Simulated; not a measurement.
# AlCl₃F₃P: single points with varied inputs, part 2 of 2

Gaussian basis; the settings change from run to run. The steps go on from the part before.

## (7) wB97M-V/cc-pVTZ-DK

Options: high accuracy, the search for lower states set to light.

File in.yaml:

```yaml
crystal:
  periodic: [false, false, false]
  atoms:
    - {symbol: F, position_ang: [1.038974, -1.138668, 1.650254]}
    - {symbol: P, position_ang: [0.838402, -0.668428, 0.195844]}
    - {symbol: F, position_ang: [0.852945, -2.019248, -0.547019]}
    - {symbol: F, position_ang: [2.250547, -0.144965, -0.133653]}
    - {symbol: Al, position_ang: [-1.098115, 0.875584, -0.257144]}
    - {symbol: Cl, position_ang: [-0.491143, 2.424660, 1.015404]}
    - {symbol: Cl, position_ang: [-0.779640, 1.089118, -2.316293]}
    - {symbol: Cl, position_ang: [-2.611960, -0.418052, 0.392597]}
basis:
  gaussian: {orbitals: cc-pVTZ-DK}
hamiltonian: {xc: {name: wB97M-V}}
accuracy: high
scf: {lower_state_search: light}
output: {forces: true}
```

Launch:

```
$ dft run in.yaml --threads 4 --pin off --events-out ev --progress --plain --max-ram 11315MiB
```

What it wrote (excerpt; [...] marks lines left out):

```text
Functional definition: wB97M-V
  name "wB97M-V"
  cite "Mardirossian & Head-Gordon, J. Chem. Phys. 144, 214110 (2016) doi:10.1063/1.4952647"
  cite "Becke, J. Chem. Phys. 107, 8554 (1997) doi:10.1063/1.475007"
  cite "Vydrov & Van Voorhis, J. Chem. Phys. 133, 244103 (2010) doi:10.1063/1.3521275"
  # Of w^i u^j: cxij and so on, Table III.
[...]
  gx(w, u) = 1 - cx + cx01*u + cx10*w
  gss(w, u) = css00 + css04*u^4 + css10*w + css20*w^2 + css43*w^4*u^3
  gos(w, u) = cos00 + cos10*w + (cos20 + cos21*u)*w^2 + (cos60 + cos61*u)*w^6
[...]
      + integral(e_c_pw_mod_opposite_spin*gos(b97_w_opposite, b97_u_opposite)) + vv10(b, c)
4331 factors; integrals over basis functions are off by at most 5.0e-9 eV
586 factors; integrals over basis functions are off by at most 1.5e-9 eV
[...]
reference -61770.71663834 eV, -2270.0319667633 hartree; 53, 53 occupied and 207, 207 virtual orbitals, 4331 factors
Total energy: -61770.71663834 eV, -2270.0319667633 hartree
Relativity: scalar
Atom 0 at     1.038974    -1.138668     1.650254 Å, force     0.078774    -0.163983     0.476015 eV/Å
Atom 1 at     0.838402    -0.668428     0.195844 Å, force    -0.430736     0.343648    -0.102369 eV/Å
Atom 2 at     0.852945    -2.019248    -0.547019 Å, force     0.017468    -0.449392    -0.237625 eV/Å
Atom 3 at     2.250547    -0.144965    -0.133653 Å, force     0.472221     0.159996    -0.103806 eV/Å
Atom 4 at    -1.098115     0.875584    -0.257144 Å, force    -0.113013     0.090174    -0.026365 eV/Å
Atom 5 at    -0.491143     2.424660     1.015404 Å, force     0.046277     0.101192     0.087634 eV/Å
Atom 6 at    -0.779640     1.089118    -2.316293 Å, force     0.026973     0.010402    -0.138863 eV/Å
Atom 7 at    -2.611960    -0.418052     0.392597 Å, force    -0.097965    -0.092036     0.045379 eV/Å
Dipole moment:     0.435120    -0.346897     0.101538 e Å
```

It took 3.1 min on 4 threads of Intel Xeon at 2.50GHz, shared host; peak memory 2.9 GiB.

Largest force 0.560 eV/Å, dipole 2.72 D.

## (8) PBE/aug-pcseg-2

Set apart from the defaults: atoms shaken by 0.03 Å, finite nuclei, a point charge of 0.50 e beside it, D3(BJ) with three-body dispersion.

File in.yaml:

```yaml
crystal:
  periodic: [false, false, false]
  atoms:
    - {symbol: F, position_ang: [1.084057, -1.127043, 1.670810]}
    - {symbol: P, position_ang: [0.867737, -0.658033, 0.184469]}
    - {symbol: F, position_ang: [0.851299, -1.991130, -0.552438]}
    - {symbol: F, position_ang: [2.288163, -0.170497, -0.130613]}
    - {symbol: Al, position_ang: [-1.099236, 0.858919, -0.190360]}
    - {symbol: Cl, position_ang: [-0.509699, 2.363289, 1.039876]}
    - {symbol: Cl, position_ang: [-0.762199, 1.064451, -2.321256]}
    - {symbol: Cl, position_ang: [-2.625031, -0.421394, 0.424997]}
basis:
  gaussian: {orbitals: aug-pcseg-2, nuclear_model: gaussian, point_charges: [{charge: 0.50, position_ang: [5.974, -0.113, -0.515]}]}
hamiltonian: {xc: {name: PBE}, dispersion: d3bjatm}
output: {forces: true}
```

Same command.

What it wrote (excerpt; [...] marks lines left out):

```text
Functional definition: PBE
  name "PBE"
  cite "Perdew, Burke & Ernzerhof, Phys. Rev. Lett. 77, 3865 (1996) doi:10.1103/PhysRevLett.77.3865"
  parent pbe
[...]
2183 factors; their error is unknown
[...]
mean field -61588.86716229 eV, -2263.3491217807 hartree, gradient 2.4e-5 eV, S^2 0.000000; 0 other end points of the search recorded, 0 dependent functions left out
[...]
reference -61588.86725123 eV, -2263.3491250491 hartree; 53, 53 occupied and 335, 335 virtual orbitals, 2183 factors
Total energy: -61589.17229092 eV, -2263.3603350511 hartree
Atom 0 at     1.084057    -1.127043     1.670810 Å, force     0.003061    -0.062735    -0.014449 eV/Å
Atom 1 at     0.867737    -0.658033     0.184469 Å, force    -1.620129     0.821744     1.283113 eV/Å
Atom 2 at     0.851299    -1.991130    -0.552438 Å, force     0.039594    -1.510790    -0.804817 eV/Å
Atom 3 at     2.288163    -0.170497    -0.130613 Å, force     1.566783     0.585584    -0.433259 eV/Å
Atom 4 at    -1.099236     0.858919    -0.190360 Å, force    -0.246353    -0.547798    -1.582274 eV/Å
Atom 5 at    -0.509699     2.363289     1.039876 Å, force     0.415812     1.007190     0.792001 eV/Å
Atom 6 at    -0.762199     1.064451    -2.321256 Å, force    -0.043745    -0.090186     0.692692 eV/Å
Atom 7 at    -2.625031    -0.421394     0.424997 Å, force    -0.125378    -0.215056     0.072932 eV/Å
Dipole moment:     0.252099    -0.285789     0.161069 e Å
```

It took 20 s on 4 threads of Intel Xeon at 2.50GHz, shared host; peak memory 1.1 GiB.

Largest force 2.224 eV/Å, dipole 1.99 D.

## (9) PBE0/pcseg-2

Set apart from the defaults: coordinates scaled by 1.05, a grid of angular degree 23, a point charge of 0.50 e beside it.

File in.yaml:

```yaml
crystal:
  periodic: [false, false, false]
  atoms:
    - {symbol: F, position_ang: [1.090922, -1.195602, 1.732767]}
    - {symbol: P, position_ang: [0.880322, -0.701849, 0.205636]}
    - {symbol: F, position_ang: [0.895592, -2.120211, -0.574370]}
    - {symbol: F, position_ang: [2.363074, -0.152213, -0.140335]}
    - {symbol: Al, position_ang: [-1.153020, 0.919363, -0.270001]}
    - {symbol: Cl, position_ang: [-0.515700, 2.545893, 1.066174]}
    - {symbol: Cl, position_ang: [-0.818622, 1.143574, -2.432108]}
    - {symbol: Cl, position_ang: [-2.742558, -0.438955, 0.412227]}
basis:
  gaussian: {orbitals: pcseg-2, final_grid: {core_spheres: 8, valence_spheres: 7, degree: 23}, point_charges: [{charge: 0.50, position_ang: [5.702, -0.134, 0.482]}]}
hamiltonian: {xc: {name: PBE0}}
output: {forces: true}
```

The command is unchanged.

What it wrote (excerpt; [...] marks lines left out):

```text
Functional definition: PBE0
  name "PBE0"
  cite "Adamo & Barone, J. Chem. Phys. 110, 6158 (1999) doi:10.1063/1.478522"
  cite "Perdew, Burke & Ernzerhof, Phys. Rev. Lett. 77, 3865 (1996) doi:10.1103/PhysRevLett.77.3865"
  parent pbe
[...]
1849 factors; their error is unknown
[...]
mean field -61592.12633215 eV, -2263.4688940639 hartree, gradient 4.8e-5 eV, S^2 0.000000; 0 other end points of the search recorded, 0 dependent functions left out
[...]
reference -61592.12636731 eV, -2263.4688953559 hartree; 53, 53 occupied and 207, 207 virtual orbitals, 1849 factors
Total energy: -61592.12636731 eV, -2263.4688953559 hartree
Atom 0 at     1.090922    -1.195602     1.732767 Å, force    -0.139753     0.747532    -2.531540 eV/Å
Atom 1 at     0.880322    -0.701849     0.205636 Å, force     1.698910    -2.095838     0.586529 eV/Å
Atom 2 at     0.895592    -2.120211    -0.574370 Å, force     0.164542     2.348194     1.359648 eV/Å
Atom 3 at     2.363074    -0.152213    -0.140335 Å, force    -1.872897    -0.922867     0.566402 eV/Å
Atom 4 at    -1.153020     0.919363    -0.270001 Å, force    -0.680139     0.432501    -0.146679 eV/Å
Atom 5 at    -0.515700     2.545893     1.066174 Å, force    -0.378897    -1.308198    -1.006927 eV/Å
Atom 6 at    -0.818622     1.143574    -2.432108 Å, force    -0.154816    -0.231432     1.700565 eV/Å
Atom 7 at    -2.742558    -0.438955     0.412227 Å, force     1.358803     1.016614    -0.520751 eV/Å
Dipole moment:     0.213123    -0.293112     0.075748 e Å
```

It took 15 s on 4 threads of Intel Xeon at 2.50GHz, shared host; peak memory 1.1 GiB.

Largest force 2.761 eV/Å, dipole 1.78 D.

## (10) r2SCAN0/cc-pVTZ-DK

Set apart from the defaults: atoms shaken by 0.03 Å, D3(BJ) dispersion.

File in.yaml:

```yaml
crystal:
  periodic: [false, false, false]
  atoms:
    - {symbol: F, position_ang: [1.042366, -1.099181, 1.634146]}
    - {symbol: P, position_ang: [0.839798, -0.676208, 0.188559]}
    - {symbol: F, position_ang: [0.869704, -1.989266, -0.592987]}
    - {symbol: F, position_ang: [2.232251, -0.155124, -0.127881]}
    - {symbol: Al, position_ang: [-1.095645, 0.802454, -0.269975]}
    - {symbol: Cl, position_ang: [-0.446369, 2.457165, 1.002115]}
    - {symbol: Cl, position_ang: [-0.772758, 1.091779, -2.338357]}
    - {symbol: Cl, position_ang: [-2.698282, -0.418169, 0.413083]}
basis:
  gaussian: {orbitals: cc-pVTZ-DK}
hamiltonian: {xc: {name: r2SCAN0}, dispersion: d3bj}
```

The command is unchanged.

What it wrote (excerpt; [...] marks lines left out):

```text
Warning: the engine holds no damping parameters fitted to this dispersion correction and functional, so the run takes those fitted to r2scan0 beside the three-body term, which d3bj leaves out (hamiltonian.dispersion, under Limitations)
Functional definition: r2SCAN0
  name "r2SCAN0"
  cite "Bursch, Neugebauer, Ehlert & Grimme, J. Chem. Phys. 156, 134105 (2022) doi:10.1063/5.0086040"
  cite "Furness, Kaplan, Ning, Perdew & Sun, J. Phys. Chem. Lett. 11, 8208 (2020) doi:10.1021/acs.jpclett.0c02405"
  cite "Furness, Kaplan, Ning, Perdew & Sun, J. Phys. Chem. Lett. 11, 9248 (2020) doi:10.1021/acs.jpclett.0c03077"
  parent r2scan
[...]
1929 factors; their error is unknown
[...]
mean field -61767.01467946 eV, -2269.8959222841 hartree, gradient 3.4e-5 eV, S^2 0.000000; 0 other end points of the search recorded, 0 dependent functions left out
reference -61767.01468756 eV, -2269.8959225816 hartree; 53, 53 occupied and 207, 207 virtual orbitals, 1929 factors
Total energy: -61767.12941845 eV, -2269.9001388639 hartree
Relativity: scalar
```

It took 17 s on 4 threads of Intel Xeon at 2.50GHz, shared host; peak memory 0.98 GiB.

## (11) The runs in one table

```
               level  charge  multiplicity               geometry  functions  energy (eV)     time
         B97/cc-pVDZ       0             1  relaxed, point charge        132   -61603.057     11 s
CAM-B3LYP/def2-TZVPD       1             2                relaxed        344   -61607.731  3.7 min
       wB97/def2-SVP       0             1                relaxed        132   -61587.854     10 s
    BHLYP/def2-mTZVP       0             1                relaxed        167   -61614.864     12 s
      HF/aug-cc-pVTZ       0             1                 scaled        388   -61498.184     25 s
  wB97M-V/cc-pVTZ-DK       0             1                relaxed        260   -61770.717  3.1 min
     PBE/aug-pcseg-2       0             1   shaken, point charge        388   -61589.172     20 s
        PBE0/pcseg-2       0             1   scaled, point charge        260   -61592.126     15 s
  r2SCAN0/cc-pVTZ-DK       0             1                 shaken        260   -61767.129     17 s
```

## (12) Summary of results

This closing draws on all 2 parts.

| quantity | value |
| --- | --- |
| runs | 9 |
| quickest | wB97/def2-SVP, 10 s |
| slowest | CAM-B3LYP/def2-TZVPD, 3.7 min |
| spread of total energies, same state and geometry | 182.9 eV |
| dipole, same state and geometry | 2.67 to 2.99 D |

What this shows: Run time spans a factor of 22, from wB97/def2-SVP to CAM-B3LYP/def2-TZVPD. The jobs differ in tasks and options as well as level. Total energies at one charge and spin differ by 183 eV between levels, so only differences within one level mean anything. Some of these runs are scalar-relativistic and others not, which shifts the totals of all-electron atoms past neon by several eV an atom and more; core potentials, where a basis has them, take the core out of the total altogether. At the PBE0-D4/def2-TZVP geometry and in the same state, the sound runs without point charges leave forces up to 1.82 eV/Å (wB97/def2-SVP). At that geometry and state the dipole changes by 12 % between the lowest and highest value.
